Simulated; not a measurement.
# Al: superlattices, part 3 of 4

Aim: for Al, find the formation energy and gap of short-period superlattices.

DFT PBEsol, scalar-relativistic, plane waves, PAW.

## 12. The output, continued: superlattice of 4 and 4 planes along [0 0 1]

Output, continued:

```text
preconditioner: auto → Kerker (q_TF=auto, 2.565 Å⁻¹)  [metal: Δε(μ)=0.003 eV  Ē_g=5.437 eV  σ=0.100 eV  W_gap=0.02  n_scr=32 (ndim 8)  ℏωp=23.9 eV  f_vac=0.000  D(μ)=6.11/eV (n_scr^D=58)]
SCF iter   2: F=—  HF=-27454.988330 eV  |F-HF|=—  |Δ(HF+E_count)|=   9.76e-4  Δρ=9.57e-4  dr2=2.39e-2  ethr=9.47e-5  ⟨swp⟩=1.0  Hψ=4032  notcnv=0
SCF iter   3: F=—  HF=-27454.987840 eV  |F-HF|=—  |Δ(HF+E_count)|=   4.90e-4  Δρ=1.70e-4  dr2=7.96e-4  ethr=2.99e-5  ⟨swp⟩=1.0  Hψ=4032  notcnv=0
SCF iter   4: F=—  HF=-27454.987811 eV  |F-HF|=—  |Δ(HF+E_count)|=   2.83e-5  Δρ=4.76e-5  dr2=1.15e-5  ethr=9.95e-7  ⟨swp⟩=1.0  Hψ=4032  notcnv=0
SCF iter   5: F=—  HF=-27454.987945 eV  |F-HF|=—  |Δ(HF+E_count)|=   1.34e-4  Δρ=1.61e-5  dr2=3.10e-7  ethr=1.43e-8  ⟨swp⟩=2.2  Hψ=5312  notcnv=0
SCF iter   6: F=—  HF=-27454.987946 eV  |F-HF|=—  |Δ(HF+E_count)|=   5.15e-7  Δρ=3.59e-6  dr2=1.71e-8  ethr=3.88e-10  ⟨swp⟩=2.4  Hψ=6211  notcnv=0
SCF iter   7: F=—  HF=-27454.987946 eV  |F-HF|=—  |Δ(HF+E_count)|=   3.33e-9  Δρ=1.22e-6  dr2=1.88e-9  ethr=2.14e-11  ⟨swp⟩=2.4  Hψ=6563  notcnv=0
SCF iter   8: F=—  HF=-27454.987946 eV  |F-HF|=—  |Δ(HF+E_count)|=  2.26e-10  Δρ=3.06e-7  dr2=1.04e-10  ethr=2.35e-12  ⟨swp⟩=2.1  Hψ=6471  notcnv=0
SCF iter   9: F=-27454.987946 eV  HF=-27454.987946 eV  |F-HF|=4.37e-11  |Δ(HF+E_count)|=  2.18e-11  Δρ=8.74e-8  dr2=1.05e-11  ethr=1.00e-12  ⟨swp⟩=5.1  Hψ=16575  notcnv=0
SCF 6 converged in 9 iterations: F = -27454.987946 eV  dr2 = 1.05e-11
relax step   6: F+E_penalty+E_count = -27454.98794556 eV  Δ(F+E_penalty+E_count) = -4.928e-4 eV  max|allowed force component| = 3.349e-3 eV/Å  Δτ_max = 0.0087 Å  P = +0.005 GPa  Ω = 115.952 Å³  energy of the carried Pulay correction = +1.150e-3 eV  (9 SCF iters, accepted)
Initial wavefunctions: pseudopotential atomic-orbital guess (no wavefunctions were taken with the density)
iter 1 solved again at ethr=1.31e-6 eV; its pass at ethr=3.10e-3 eV (dr2=1.05e-3 eV) is discarded
SCF iter   1: F=—  HF=-27454.986889 eV  |F-HF|=—  |Δ(HF+E_count)|=         —  Δρ=6.08e-5  dr2=4.23e-7  ethr=1.31e-6  ⟨swp⟩=3.0  Hψ=24057  notcnv=0
eigensolver tolerance schedule: the retry pair's looser diagonalisation over-reported the residual by 2481.29 of it (diagonalisation noise at an unbounded share of the residual, at the tolerance the schedule requests for it); recorded, not acted on — ethr = c·dr2/N_el stays at c = 1.0e-1
preconditioner: auto → Kerker (q_TF=auto, 2.565 Å⁻¹)  [metal: Δε(μ)=0.001 eV  Ē_g=5.443 eV  σ=0.100 eV  W_gap=0.01  n_scr=32 (ndim 8)  ℏωp=23.9 eV  f_vac=0.000  D(μ)=6.19/eV (n_scr^D=58)]
SCF iter   2: F=—  HF=-27454.987026 eV  |F-HF|=—  |Δ(HF+E_count)|=   1.37e-4  Δρ=3.01e-5  dr2=8.14e-8  ethr=5.28e-10  ⟨swp⟩=2.5  Hψ=7505  notcnv=0
SCF iter   3: F=—  HF=-27454.987026 eV  |F-HF|=—  |Δ(HF+E_count)|=   8.66e-9  Δρ=4.94e-6  dr2=9.98e-9  ethr=1.02e-10  ⟨swp⟩=2.0  Hψ=7377  notcnv=0
SCF iter   4: F=—  HF=-27454.987026 eV  |F-HF|=—  |Δ(HF+E_count)|=   1.79e-9  Δρ=6.21e-7  dr2=6.32e-10  ethr=1.25e-11  ⟨swp⟩=1.0  Hψ=4030  notcnv=0
iter 5 did not close the SCF: its close was put off for the readings that it lacked (scf_convergence_deferred on its scf_iter line)
SCF iter   5: F=-27454.987026 eV  HF=-27454.987026 eV  |F-HF|=5.09e-11  |Δ(HF+E_count)|=  2.91e-11  Δρ=1.58e-7  dr2=7.65e-11  ethr=1.00e-12  ⟨swp⟩=1.0  Hψ=4030  notcnv=0
SCF iter   6: F=-27454.987026 eV  HF=-27454.987026 eV  |F-HF|=5.82e-11  |Δ(HF+E_count)|=  1.46e-11  Δρ=3.78e-8  dr2=1.11e-11  ethr=1.00e-12  ⟨swp⟩=4.2  Hψ=17148  notcnv=0
SCF 7 converged in 6 iterations: F = -27454.987026 eV  dr2 = 1.11e-11
relax step   7: F+E_penalty+E_count = -27454.98702557 eV  Δ(F+E_penalty+E_count) = +9.200e-4 eV  max|allowed force component| = 3.282e-3 eV/Å  Δτ_max = 0.0000 Å  P = -0.000 GPa  Ω = 115.952 Å³  stress off target by 5.04e-3 GPa  SCF on the basis re-selected at this cell (its energy is not comparable with the rows above)  (6 SCF iters)
basis re-selected at this cell: Δ(F+E_penalty+E_count) = +9.200e-4 eV, ΔP = -0.005 GPa vs the last step (what re-selecting the basis moved, of the pressure what is left beyond the Pulay correction that the steps carried, after the strain that the cell walked since its last selection, with what the two solves' SCF thresholds leave and, on support functions, any second-order correction that the steps lacked; it is no measure of the basis error at this ecutwfc). This SCF's stress stands 5.04e-3 GPa from its target on what of the cell is left free (relax.cell.stress_tol is 5.00e-2 GPa) and its largest allowed force component is 3.28e-3 eV/Å (relax.f_tol is 1.00e-2 eV/Å): within both
SCF converged after 6 iterations
Free energy (F): -27454.987026 eV
Harris-Foulkes:  -27454.987026 eV  (|F-HF|=5.82e-11)
Internal energy: -27454.956064 eV  (E = F + TS)
E sigma→0 (E₀):  -27454.971545 eV
Entropy (-TS):   -0.030962 eV (-3.870 meV/atom)
Fermi energy:    15.041736 eV
--- Per-component energies (eV) ---
  E_band       = -707.489128
  E_kinetic    = 2393.257384
  E_local      = -33992.996004  (includes V_loc(G=0)·N_el)
  E_nonlocal   = 1468.468514
  E_hartree    = 15879.939097
  E_xc         = -1043.218971
  E_vxc        = -1232.595962  (∫ρ·V_xc dr)
  E_paw        = -15915.886500  (= ΣΔE_a)
  E_vpaw       = -1103.505406  (= ΣTr[D̂ρ^β])
  E_aug_tail   = 0.003365  (compensation charges beyond the density's cutoff)
  E_ewald      = 3754.295696
  E_core_change = 1.181355  (= ΣΔE_core)
  E_smearing   = -0.030962  (= −TS)
  E_closure    = -0.000000  (closes the sum)
  Σ components = -27454.987026   (vs F -27454.987026, Δ=0.00e0)
--- Forces (eV/Å), atoms counted from 1 ---
  atom   1  Al    -0.00000000    -0.00000000     0.00046849
  atom   2  Al    -0.00000000    -0.00000000    -0.00204877
  atom   3  Al     0.00000000     0.00000000     0.00204877
  atom   4  Al     0.00000000     0.00000000    -0.00046849
  atom   5  Rh    -0.00000000    -0.00000000    -0.00170903
  atom   6  Rh     0.00000000     0.00000000     0.00328151
  atom   7  Rh    -0.00000000    -0.00000000    -0.00328151
  atom   8  Rh     0.00000000     0.00000000     0.00170903
  max |Σ_I F_I| component: 8.67e-19 eV/Å
--- Stress (GPa, compression-positive) ---
        0.001941       0.000000       0.000000
        0.000000       0.001941       0.000000
        0.000000       0.000000      -0.005041
  P = ⅓ Tr σ = -0.0004 GPa (-0.004 kbar)
--- Band table (eV; the first three rows and the last of 84) ---
  k-point 0: bands = ["-63.6972", "-63.6033", "-63.3767", "-63.3754", "-31.7701", "-31.5077", "-31.5077", "-31.4935", "-31.3344", "-31.3344", "-31.2832", "-31.1908", "-31.1532", "-31.1532", "-31.1417", "-31.1417", "4.1044", "4.9360", "6.2538", "7.9654", "8.1720", "9.1442", "9.4147", "9.4786", "10.1759", "10.9098", "11.0709", "11.9987", "12.1169", "12.1169", "12.8309", "12.9577", "12.9577", "13.7171", "13.8505", "13.9349", "13.9349", "14.0559", "14.4322", "14.8325", "15.3060", "15.3060", "15.3569", "16.8675", "17.2425", "21.3819", "21.8319", "22.2195"]
  k-point 1: bands = ["-63.6972", "-63.6033", "-63.3767", "-63.3754", "-31.7701", "-31.5077", "-31.5077", "-31.4935", "-31.3344", "-31.3344", "-31.2832", "-31.1908", "-31.1532", "-31.1532", "-31.1417", "-31.1417", "4.1068", "4.9232", "6.3114", "7.6256", "8.5740", "9.1310", "9.4147", "9.4309", "10.1759", "10.9098", "10.9360", "11.9987", "12.1169", "12.1169", "12.8817", "12.9577", "12.9577", "13.8505", "13.8956", "13.9349", "13.9349", "14.0559", "14.4322", "14.8325", "15.3060", "15.3060", "15.3569", "16.2040", "17.8669", "21.3828", "21.6320", "22.2255"]
  k-point 2: bands = ["-63.6972", "-63.6033", "-63.3767", "-63.3754", "-31.7701", "-31.5077", "-31.5077", "-31.4935", "-31.3344", "-31.3344", "-31.2832", "-31.1908", "-31.1531", "-31.1531", "-31.1417", "-31.1417", "4.1092", "4.9107", "6.3773", "7.4379", "8.8998", "9.0644", "9.3551", "9.4147", "10.1759", "10.8087", "10.9098", "11.9987", "12.1169", "12.1169", "12.9171", "12.9577", "12.9577", "13.8505", "13.9349", "13.9349", "14.0558", "14.1247", "14.4322", "14.8325", "15.3060", "15.3060", "15.3569", "15.7784", "18.2218", "21.3836", "21.4266", "22.2317"]
  k-point 83: bands = ["-63.5925", "-63.5925", "-63.3246", "-63.3246", "-31.8346", "-31.8346", "-31.5926", "-31.5926", "-31.4809", "-31.4809", "-31.4183", "-31.4183", "-31.3811", "-31.3811", "-31.2656", "-31.2656", "8.9599", "8.9599", "9.5226", "9.5226", "9.6786", "9.6786", "10.2817", "10.2817", "11.3519", "11.3519", "12.8034", "12.8034", "13.1902", "13.1902", "13.8283", "13.8283", "14.4998", "14.4998", "14.5687", "14.5687", "14.9836", "14.9836", "15.7102", "15.7102", "15.8425", "15.8425", "16.3375", "16.3375", "17.1489", "17.1489", "17.2397", "17.2397"]
--- Relaxed structure (6 steps of the walk, 5 accepted, 1 SCFs on fresh bases) ---
  F+E_penalty+E_count = -27454.98702557 eV   max|allowed force component| = 3.282e-3 eV/Å   (the final SCF, on the basis selected at the relaxed cell)
  cell:  # Å, volume = 115.9522 Å³
    - [2.7605575842828936, -3.2426749054015005e-34, 6.4853519289319794e-34]
    - [-3.2426749054015005e-34, 2.7605575842828936, 3.2426749054015005e-34]
    - [3.668666628746067e-33, 1.834333931858682e-33, 15.215476140143497]
  atoms:
    - { symbol: Al, position: [8.953081593449788e-33, 4.716750301058076e-34, -0.023852305387162372] }
    - { symbol: Al, position: [0.5, 0.5, 0.11647121408147598] }
    - { symbol: Al, position: [2.670203302049841e-32, -3.6685835674896143e-34, 0.2585287859185241] }
    - { symbol: Al, position: [0.5, 0.5, 0.3988523053871623] }
    - { symbol: Rh, position: [-1.9277540903203998e-32, -8.734722779737176e-35, 0.504019953255234] }
    - { symbol: Rh, position: [0.5, 0.5, 0.6291055611150802] }
    - { symbol: Rh, position: [-1.5119773529310015e-32, -8.734722779737172e-35, 0.7458944388849199] }
    - { symbol: Rh, position: [0.5, 0.5, 0.8709800467447664] }
--- Löwdin populations: 8 sites ---
  site symbol       q [e]
     0     Al      2.9787
     1     Al      2.9710
     2     Al      2.9710
     3     Al      2.9787
     4     Rh     16.9283
     5     Rh     16.8593
     6     Rh     16.8593
     7     Rh     16.9283
  spilling = 0.006569 (of n_electrons = 80.000000)
```

Wall time 1.8 min (2 threads of Arm Neoverse V1, shared host); peak memory 0.63 GiB.

Step by step:

```
step  energy from step 1 (eV/cell)  largest force component (eV/Å)  pressure (GPa)  volume (Å³)
   1                        0.0000                          1.8602           -8.05       118.43
   2                       -0.6643                          0.6838            3.66       111.78
   3                       -0.8124                          0.2755            1.26       114.71
   4                       -0.8273                          0.0231            0.31       115.64
  5x                       -0.8259                          0.0652           -0.78       116.39
   6                       -0.8278                          0.0033            0.00       115.95
   7                       -0.8268                          0.0033            0.00       115.95
```

Step 1 is the start. Step 7 repeats the geometry before on a plane-wave basis chosen anew for that cell, so the energy can jump there without any move; the table keeps such jumps. 1 step was tried and not accepted (marked x).

| input's cell | before | after | change |
| --- | --- | --- | --- |
| a (Å) | 2.756 | 2.761 | +0.2 % |
| b (Å) | 2.756 | 2.761 | +0.2 % |
| c (Å) | 15.591 | 15.215 | -2.4 % |
| volume (Å³/atom) | 14.80 | 14.49 | -2.1 % |

The largest move, 0.36 Å, apart from the change of the cell, is shared by several atoms, Al1 among them.

By site:

```
atom  Löwdin electrons
 Al1              2.98
 Al2              2.97
 Al3              2.97
 Al4              2.98
 Rh5             16.93
 Rh6             16.86
 Rh7             16.86
 Rh8             16.93
```

The Löwdin counts miss 0.53 of the 80 electrons, which the atomic orbitals do not span, so they are no charges.

Density in a lattice plane of the grid's cell (edges 2.76 and 15.22 Å, at 0.000 of the third edge), which holds Al and Rh.

Ten even steps from '0' (0.07 e/Å³) to '9' (14.63 e/Å³):
```
000000
000000
000000
100000
950005
210001
000000
000000
210001
950005
100000
000000
000000
000000
000000
000000
000000
000000
000000
000000
```
Columns run along the first of these edges and rows up along the second, over one cell in 6 and 20 even steps from the bottom left corner. Atoms in the plane (fractional): Al at (0.00, 0.98), Al at (0.00, 0.26), Rh at (1.00, 0.50), Rh at (1.00, 0.75).

ELF in the same plane.

Ten even steps from ' ' (0.02) to '@' (0.78):
```
  ..######..
============
::::------::
**--::--::--
@@@@==--==@@
##++::--::++
::::------::
::::------::
##++::--::++
@@@@------@@
++==--++--==
--==**##**==
====++**++==
..==%%%%%%==
--  ##%%##  
++##########
::==**%%**==
--==##%%##==
############
    ++**++  
```
Columns run along the first of these edges and rows up along the second, over one cell in 6 and 20 even steps from the bottom left corner. Atoms in the plane (fractional): Al at (0.00, 0.98), Al at (0.00, 0.26), Rh at (1.00, 0.50), Rh at (1.00, 0.75).

Both are smooth fields of the valence electrons: close to the nuclei they are not physical.

Outside the cores ELF peaks at 0.70 on the Al–Al line, 1.2 Å from Al; 0.61 beside Al, off the lines to its neighbours, 1.1 Å from Al.

## 13. Variant: ecutwfc 29.4 Ry

input.yaml reads:

```yaml
crystal:
  lattice:
    - [2.7561406254, 0.0, 0.0]
    - [0.0, 2.7561406254, 0.0]
    - [0.0, 0.0, 15.5910858092]
  atoms:
    - { symbol: Al, position: [0.0, 0.0, 0.0] }
    - { symbol: Al, position: [0.5, 0.5, 0.125] }
    - { symbol: Al, position: [0.0, 0.0, 0.25] }
    - { symbol: Al, position: [0.5, 0.5, 0.375] }
    - { symbol: Rh, position: [0.0, 0.0, 0.5] }
    - { symbol: Rh, position: [0.5, 0.5, 0.625] }
    - { symbol: Rh, position: [0.0, 0.0, 0.75] }
    - { symbol: Rh, position: [0.5, 0.5, 0.875] }
basis:
  ecutwfc: "29.4 Ry"
kpoints:
  mp_grid: { grid: [12, 12, 4] }
hamiltonian:
  xc: pbesol
scf:
  occupations: { method: gaussian, width: 0.1 }
output:
  forces: true
  eigenvalues: true
  stress: true
relax:
  adjacent_minimum: "off"
  f_tol: 0.01
  max_steps: 45
  cell: { stress_tol: 0.05 }
```

The run is started by

```bash
$ dft run input.yaml --threads 2 --pin off --max-ram 5120MiB --backend cpu --events-out ev --progress --plain --runs-dir out
```

What it wrote, cut to the lines that bear on the results:

```text
Warning: basis.ecutwfc = 400.00737781602356 eV is below the records' recommended 420 eV, and the density's cutoff is lower with it unless basis.ecutrho_ratio is high enough to keep the records' density cutoff: compare with a run at a higher cutoff
Warning: RAYON_NUM_THREADS=2 ignored (pool sized by the plan → 2); use --threads N
[...]
[... 4 set-up lines as earlier in the session ...]
[...]
  atoms:
    - { symbol: Al, position: [7.865647646354234e-33, 3.843278023084358e-34, -0.02387078677326513] }
    - { symbol: Al, position: [0.5, 0.5, 0.11646018092030519] }
    - { symbol: Al, position: [1.5482326568952555e-32, -4.542055845463332e-34, 0.25853981907969487] }
    - { symbol: Al, position: [0.5, 0.5, 0.3988707867732652] }
    - { symbol: Rh, position: [-1.365672535901975e-32, -3.493889111894867e-35, 0.5040312481376249] }
    - { symbol: Rh, position: [0.5, 0.5, 0.6291094238909172] }
    - { symbol: Rh, position: [-8.136466410282859e-33, -3.493889111894867e-35, 0.7458905761090832] }
    - { symbol: Rh, position: [0.5, 0.5, 0.8709687518623753] }
```

Wall time 91 s (2 threads of Arm Neoverse V1, shared host); peak memory 0.6 GiB.

```
    run     ending  energy change  pressure (GPa)  gap (eV)  force (eV/Å)  cycles     time
step 11  converged              0             0.0      0.00          0.00       -  1.8 min
variant  converged  +0.7 meV/atom             0.0      0.00          0.00       -     91 s
```

Changing the cutoff moves the energy by +0.7 meV/atom. The lower cutoff gives the higher energy: the smaller basis describes the state less well. The log warns that the cutoff is under what these potentials recommend, so the shift is basis error.

From the relaxation run:

- formation energy (meV/atom): -225.3
- volume (Å³/atom): 14.49
- gap on the mesh (eV): 0

## 14. Building the 1/5 superlattice along [111]

It is made as the one before and holds 1 Al, 5 Rh.

The cell holds 1 Al, 5 Rh: a = 2.701 Å, b = 2.701 Å, c = 13.230 Å, α = 90.00°, β = 90.00°, γ = 120.00°.

## 15. Relaxing it

input.yaml reads:

```yaml
crystal:
  lattice:
    - [2.7006015486, 0.0, 0.0]
    - [-1.3503007743, 2.3387895466, 0.0]
    - [0.0, 0.0, 13.2301915854]
  atoms:
    - { symbol: Al, position: [0.0, 0.0, 0.0] }
    - { symbol: Rh, position: [0.3333333333, 0.6666666667, 0.1666666667] }
    - { symbol: Rh, position: [0.6666666667, 0.3333333333, 0.3333333333] }
    - { symbol: Rh, position: [0.0, 1.0, 0.5] }
    - { symbol: Rh, position: [0.3333333333, 0.6666666667, 0.6666666667] }
    - { symbol: Rh, position: [0.6666666667, 0.3333333333, 0.8333333333] }
basis:
  ecutwfc: 420
kpoints:
  mp_grid: { grid: [18, 18, 4] }
hamiltonian:
  xc: pbesol
scf:
  occupations: { method: gaussian, width: 0.1 }
output:
  forces: true
  stress: true
  eigenvalues: true
  populations: true
relax:
  adjacent_minimum: "off"
  f_tol: 0.01
  max_steps: 45
  cell: { stress_tol: 0.05 }
```

The run is started by

```bash
$ dft run input.yaml --threads 2 --pin off --max-ram 5120MiB --backend cpu --events-out ev --progress --plain --runs-dir out
```

What it wrote, cut to the lines that bear on the results:

```text
Warning: RAYON_NUM_THREADS=2 ignored (pool sized by the plan → 2); use --threads N
[...]
[... 4 set-up lines as earlier in the session ...]
[...]
Crystal: 6 atoms, lattice volume = 83.564 Å³
[...]
relax step   4: F+E_penalty+E_count = -32219.61840668 eV  Δ(F+E_penalty+E_count) = -1.913e-3 eV  max|allowed force component| = 7.888e-3 eV/Å  Δτ_max = 0.0044 Å  P = -0.076 GPa  Ω = 81.072 Å³  energy of the carried Pulay correction = +1.364e-3 eV  (6 SCF iters, dr2 threshold 6.00e-7 eV, accepted)
[...]
SCF iter   6: F=-32219.618432 eV  HF=-32219.618432 eV  |F-HF|=2.04e-10  |Δ(HF+E_count)|=  1.38e-10  Δρ=6.58e-7  dr2=3.09e-10  ethr=4.08e-12  ⟨swp⟩=2.0  Hψ=22008  notcnv=0
[...]
```

[end of part 3 of 4]
